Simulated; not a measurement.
# MnV: candidate structures, part 2 of 2

Which of 2 starting structures gives the lowest energy for MnV? Each is relaxed alike.

DFT PBE, scalar-relativistic, plane waves, PAW. Earlier steps stand in the parts before.

### 5 Changing settings: basis.precision f64, dispersion d4, occupations.method tetrahedron, eigensolver.kind davidson, width left out

input.yaml

```yaml
crystal:
  lattice:
    - [2.8716690237, 0.0, 0.0]
    - [0.0, 2.8716690237, 0.0]
    - [0.0, 0.0, 2.8716690237]
  atoms:
    - { symbol: Mn, position: [0.0, 0.0, 0.0] }
    - { symbol: V, position: [0.5, 0.5, 0.5] }
basis:
  ecutwfc: 420
  precision: f64
kpoints:
  mp_grid: { grid: [20, 20, 20] }
hamiltonian:
  xc: pbe
  dispersion: d4
scf:
  occupations: { method: tetrahedron }
  eigensolver: { kind: davidson }
output:
  forces: true
  eigenvalues: true
  stress: true
```

Run with:

```
dft run input.yaml --threads 1 --pin off --max-ram 2560MiB --backend cpu --events-out ev --progress --plain --runs-dir out
```

The program printed, cut to the lines that bear on the results:

```text
Warning: output.forces, output.stress, relax.cell or npt_langevin: where a Kohn–Sham band that disperses or a degenerate level is filled in part under the method tetrahedron, the forces or the stress that this run publishes need not agree with its energy (scf.occupations.method in the [...]
Warning: RAYON_NUM_THREADS=1 ignored (pool sized by the plan → 1); use --threads N
[...]
Pseudopotentials: kind: paw
Pseudopotential: Mn, paw, valence charge 15, recommended cutoff 420 eV (normal), Mn.paw
Pseudopotential: V, paw, valence charge 13, recommended cutoff 420 eV (normal), V.paw
Functional definition: PBE
[...]
davidson cushion auto → on  (no smearing: the cushion is to keep the highest requested band from converging to the state above it; pin scf.eigensolver.cushion to override)
Crystal: 2 atoms, lattice volume = 23.681 Å³
Basis set: ecut = 420 eV, 461 PW (Γ), exchange–correlation on 40×40×40 points (8 copies of the dense FFT grid, shifted against one another)
[...]
SCF iter   7: F=-6812.563275 eV  HF=-6812.563275 eV  |F-HF|=1.87e-8  |Δ(HF+E_count)|=   2.79e-7  Δρ=1.03e-5  dr2=2.84e-8  ethr=1.06e-8  ⟨swp⟩=2.0  Hψ=11451  notcnv=0
[...]
SCF converged after 7 iterations
Stability not checked: this state was not tested for a lower state beside it, because cold or Methfessel-Paxton smearing, or corrected tetrahedra, fill the levels in a way that the test cannot read (fill_not_monotonic; see scf.lower_state_search)
Free energy (F): -6812.563275 eV
[...]
E sigma→0 (E₀):  -6812.563275 eV
Entropy (-TS):   -0.000001 eV (-0.000 meV/atom)
Fermi energy:    18.943876 eV
[...]
--- Forces (eV/Å), atoms counted from 1 ---
  atom   1  Mn    -0.00000000    -0.00000000     0.00000000
  atom   2  V      0.00000000    -0.00000000    -0.00000000
[...]
--- Stress (GPa, compression-positive) ---
       -4.734378      -0.000000       0.000000
       -0.000000      -4.734378       0.000000
        0.000000       0.000000      -4.734378
  P = ⅓ Tr σ = -4.7344 GPa (-47.344 kbar)
--- Band table (eV; the first three rows and the last of 286) ---
  k-point 0: bands = ["-60.1558", "-45.3272", "-28.8781", "-28.8781", "-28.8781", "-19.0316", "-19.0316", "-19.0316", "11.2216", "14.8370", "14.8370", "18.1004", "18.1004", "18.1004", "20.2102", "20.2102", "21.6639", "21.6639"]
[...]
```

Wall time 4.5 s (1 thread of Intel Xeon 6975P-C (Granite Rapids), shared host); peak memory 0.4 GiB.

| run | ending | energy change | pressure (GPa) | gap (eV) | force (eV/Å) | cycles | time |
| --- | --- | --- | --- | --- | --- | --- | --- |
| step 4 | converged | 0 | 0.0 | 0.00 | 0.00 | - | 11 s |
| variant | converged | -366.3 meV/atom (σ→0) (offset of the dispersion model) | -4.7 | 0.00 | 0.00 | 7 | 4.5 s |

Changing the arithmetic precision, dispersion term, smearing and solver moves the energy by -366.3 meV/atom (σ→0 values), and the pressure goes from 0.0 to -4.7 GPa.

### 6 Candidate B: structure listed in a database for this formula (Cmmm, No. 65)

It takes space group Cmmm (No. 65, orthorhombic). Conventional cell: a = 2.878 Å, b = 4.167 Å, c = 3.969 Å, α = 90.00°, β = 90.00°, γ = 90.00°. Around Mn (site symmetry mmm) lie 4 V at 2.45 Å and 4 Mn at 2.53 Å. V (site symmetry mmm) has 4 Mn at 2.45 Å and 4 V at 2.53 Å as nearest neighbours.

```cif
data_structure
_symmetry_space_group_name_H-M 'Cmmm'
_symmetry_Int_Tables_number 65
_cell_length_a 2.8782
_cell_length_b 4.1672
_cell_length_c 3.9691
_cell_angle_alpha 90.000
_cell_angle_beta 90.000
_cell_angle_gamma 90.000
_cell_volume 47.61
loop_
_atom_site_label
_atom_site_type_symbol
_atom_site_symmetry_multiplicity
_atom_site_Wyckoff_symbol
_atom_site_fract_x
_atom_site_fract_y
_atom_site_fract_z
_atom_site_occupancy
Mn1 Mn 2 a 0.00000 0.00000 0.00000 1
V1 V 2 c 0.50000 0.00000 0.50000 1
```

### 7 Probe: one point at the start (candidate B)

input.yaml

```yaml
crystal:
  lattice:
    - [1.439118, -2.083578, 0.0]
    - [1.439118, 2.083578, 0.0]
    - [0.0, 0.0, 3.969126]
  atoms:
    - { symbol: Mn, position: [0.0, 0.0, 0.0], spin: 4.0 }
    - { symbol: V, position: [0.5, 0.5, 0.5], spin: 2.0 }
basis:
  ecutwfc: 420
kpoints:
  mp_grid: { grid: [8, 8, 4] }
hamiltonian:
  xc: pbe
scf:
  occupations: { method: gaussian, width: 0.1 }
  lower_state_search: "off"
output:
  forces: true
  stress: true
  eigenvalues: true
  populations: true
magnetization:
  spin_polarized: true
```

Run with:

```
dft run input.yaml --threads 1 --pin off --max-ram 2560MiB --backend cpu --events-out ev --progress --plain --runs-dir out
```

The program printed, cut to the lines that bear on the results:

```text
[...]
SCF converged after 27 iterations
Magnetization: 0.0000 μB (14.0000 up, 14.0000 down)
Absolute magnetization: 0.0000 μB (∫|ρ↑−ρ↓|, with the PAW one-centre terms)
Spin contamination: 0.0000 ħ² per cell (⟨S²⟩ above its minimum at these occupations)
Per-site moments (μB) at R_I (Å): [(1.229843622475457e-5, 1.0112183980441056), (-4.954668053210784e-6, 1.0112183980441056)]
Free energy (F): -6811.540107 eV
[...]
E sigma→0 (E₀):  -6811.536537 eV
Entropy (-TS):   -0.007140 eV (-3.570 meV/atom)
Fermi energy:    18.773127 eV
[...]
--- Forces (eV/Å), atoms counted from 1 ---
  atom   1  Mn     0.00000000     0.00000000     0.00000000
  atom   2  V     -0.00000000     0.00000000     0.00000000
[...]
--- Stress (GPa, compression-positive) ---
       -0.901698       0.000000       0.000000
        0.000000       0.266773       0.000000
        0.000000       0.000000       0.023573
  P = ⅓ Tr σ = -0.2038 GPa (-2.038 kbar)
--- Band table (eV; the first three rows and the last of 126) ---
  k-point 0 ↑: bands = ["-60.5270", "-45.2549", "-29.2447", "-29.1390", "-29.0573", "-19.1336", "-18.6794", "-18.5082", "11.1168", "14.6100", "16.5461", "17.6875", "17.9317", "18.5054", "19.2839", "19.4767", "20.4398", "20.8112", "21.1560", "22.1317", "29.1708"]
[...]
--- Löwdin populations: 2 sites ---
  site symbol       q [e]    m [muB]
     0     Mn     14.8665     0.0000
     1      V     12.8051    -0.0000
  spilling = 0.011728 (of n_electrons = 28.000000)
```

Wall time 5.1 s (1 thread of Intel Xeon 6975P-C (Granite Rapids), shared host); peak memory 0.36 GiB.

Site by site:

| atom | Löwdin electrons |
| --- | --- |
| Mn1 | 14.87 |
| V2 | 12.81 |

The Löwdin counts miss 0.33 of the 28 electrons, which the atomic orbitals do not span, so they are no charges.

The probe gives pressure -0.2 GPa, largest force 0.00 eV/Å, gap on this mesh none (metal). The gap decides the next run's mesh: 24×24×14 points.

### 8 Relaxing cell and atoms (candidate B)

input.yaml

```yaml
crystal:
  lattice:
    - [1.439118, -2.083578, 0.0]
    - [1.439118, 2.083578, 0.0]
    - [0.0, 0.0, 3.969126]
  atoms:
    - { symbol: Mn, position: [0.0, 0.0, 0.0] }
    - { symbol: V, position: [0.5, 0.5, 0.5] }
basis:
  ecutwfc: 420
kpoints:
  mp_grid: { grid: [24, 24, 14] }
hamiltonian:
  xc: pbe
scf:
  occupations: { method: gaussian, width: 0.1 }
output:
  forces: true
  stress: true
  eigenvalues: true
relax:
  adjacent_minimum: "off"
  f_tol: 0.01
  max_steps: 80
  cell: { stress_tol: 0.05 }
```

Run with:

```
dft run input.yaml --threads 1 --pin off --max-ram 2560MiB --backend cpu --events-out ev --progress --plain --runs-dir out
```

The program printed, cut to the lines that bear on the results:

```text
Warning: RAYON_NUM_THREADS=1 ignored (pool sized by the plan → 1); use --threads N
[...]
[... 4 set-up lines as earlier in the session ...]
[...]
Crystal: 2 atoms, lattice volume = 23.803 Å³
Basis set: ecut = 420 eV, 467 PW (Γ), exchange–correlation on 36×36×54 points (8 copies of the dense FFT grid, shifted against one another)
Bands: 18, of which v1, the nominal top of the filled ones, is band 14 counted from 1 (13 counted from 0)
Symmetry: 8 space group operations
Space group: Cmmm (ITA 65), of the structure as read, at distance tolerance 2.9e-5 Å
k-points: 1256 of 8064
[...]
SCF iter   1: F=—  HF=-6811.543040 eV  |F-HF|=—  |Δ(HF+E_count)|=         —  Δρ=2.16e-2  dr2=1.51e-1  ethr=1.77e-3  ⟨swp⟩=3.9  Hψ=80928  notcnv=0
[...]
--- Stress (GPa, compression-positive) ---
        0.006812       0.000000       0.000000
        0.000000      -0.000940       0.000000
        0.000000       0.000000      -0.001077
  P = ⅓ Tr σ = 0.0016 GPa (0.016 kbar)
--- Band table (eV; the first three rows and the last of 1256) ---
  k-point 0: bands = ["-60.4834", "-45.2149", "-29.1989", "-29.0945", "-29.0134", "-19.0959", "-18.6290", "-18.4656", "11.1440", "14.6428", "16.5813", "17.7436", "17.9693", "18.5322", "19.3321", "19.5083", "20.4439", "20.8544"]
[...]
--- Relaxed structure (5 steps of the walk, 5 accepted, 1 SCFs on fresh bases) ---
  F+E_penalty+E_count = -6811.53587821 eV   max|allowed force component| = 0.000e0 eV/Å   (the final SCF, on the basis selected at the relaxed cell)
  cell:  # Å, volume = 23.7674 Å³
    - [1.437337735560747, -2.0805793746776873, 0.0]
    - [1.437337735560747, 2.0805793746776873, 0.0]
    - [0.0, 0.0, 3.9738316158614713]
  atoms:
    - { symbol: Mn, position: [6.534526568758295e-38, 6.534526568758295e-38, 0.0] }
    - { symbol: V, position: [0.5, 0.5, 0.49999999999999994] }
```

It took 89 s on 1 thread of Intel Xeon 6975P-C (Granite Rapids), shared host; peak memory 0.83 GiB.

The steps of the relaxation:

| step | energy from step 1 (eV/cell) | largest force component (eV/Å) | pressure (GPa) | volume (Å³) |
| --- | --- | --- | --- | --- |
| 1 | 0.0000 | 0.0000 | -0.32 | 23.80 |
| 2 | -0.0001 | 0.0000 | -0.04 | 23.77 |
| 3 | -0.0001 | 0.0000 | 0.05 | 23.76 |
| 4 | -0.0001 | 0.0000 | 0.05 | 23.76 |
| 5 | -0.0001 | 0.0000 | 0.00 | 23.77 |
| 6 | -0.0001 | 0.0000 | 0.00 | 23.77 |

Step 1 is the start. Step 6 repeats the geometry before it on a plane-wave basis chosen anew for that cell, so its energy need not be comparable with the rows above.

Lengths and angles in the start's conventional setting:

|  | before | after | change |
| --- | --- | --- | --- |
| a (Å) | 2.878 | 2.875 | -0.1 % |
| b (Å) | 4.167 | 4.161 | -0.1 % |
| c (Å) | 3.969 | 3.974 | +0.1 % |
| volume (Å³/atom) | 11.90 | 11.88 | -0.1 % |
| shortest distance (Å) | 2.451 | 2.452 | 0.0 % |
| space group (0.01 Å) | Cmmm | Cmmm | same |

The run keeps the 8 symmetry operations of the start, so it could not have lowered the symmetry.

### 9 What came out

What follows sums up all 2 parts.

Formation energies count from the elements, computed with the same settings in runs not shown here.

```
candidate                                                           start  space group at the end  atoms  volume (Å³/atom)  energy above the lowest (meV/atom)  gap on the mesh (eV)  formation energy (eV/atom)
        A            structure reported for this formula (Pm-3m, No. 221)                   Pm-3m      2             11.84                                 0.0                  0.00                      -0.280
        B  structure listed in a database for this formula (Cmmm, No. 65)                    Cmmm      2             11.88                               149.6                  0.00                      -0.130
```

**Reading.** The lowest is A, in Pm-3m; B follows 150 meV/atom higher. The ranking holds among these candidates alone. With -0.28 eV/atom the lowest lies under the elements, which doesn't yet make it stable against other compounds of them. A spin-polarised run here lost its starting moments, which speaks against magnetism, though one start doesn't rule it out.
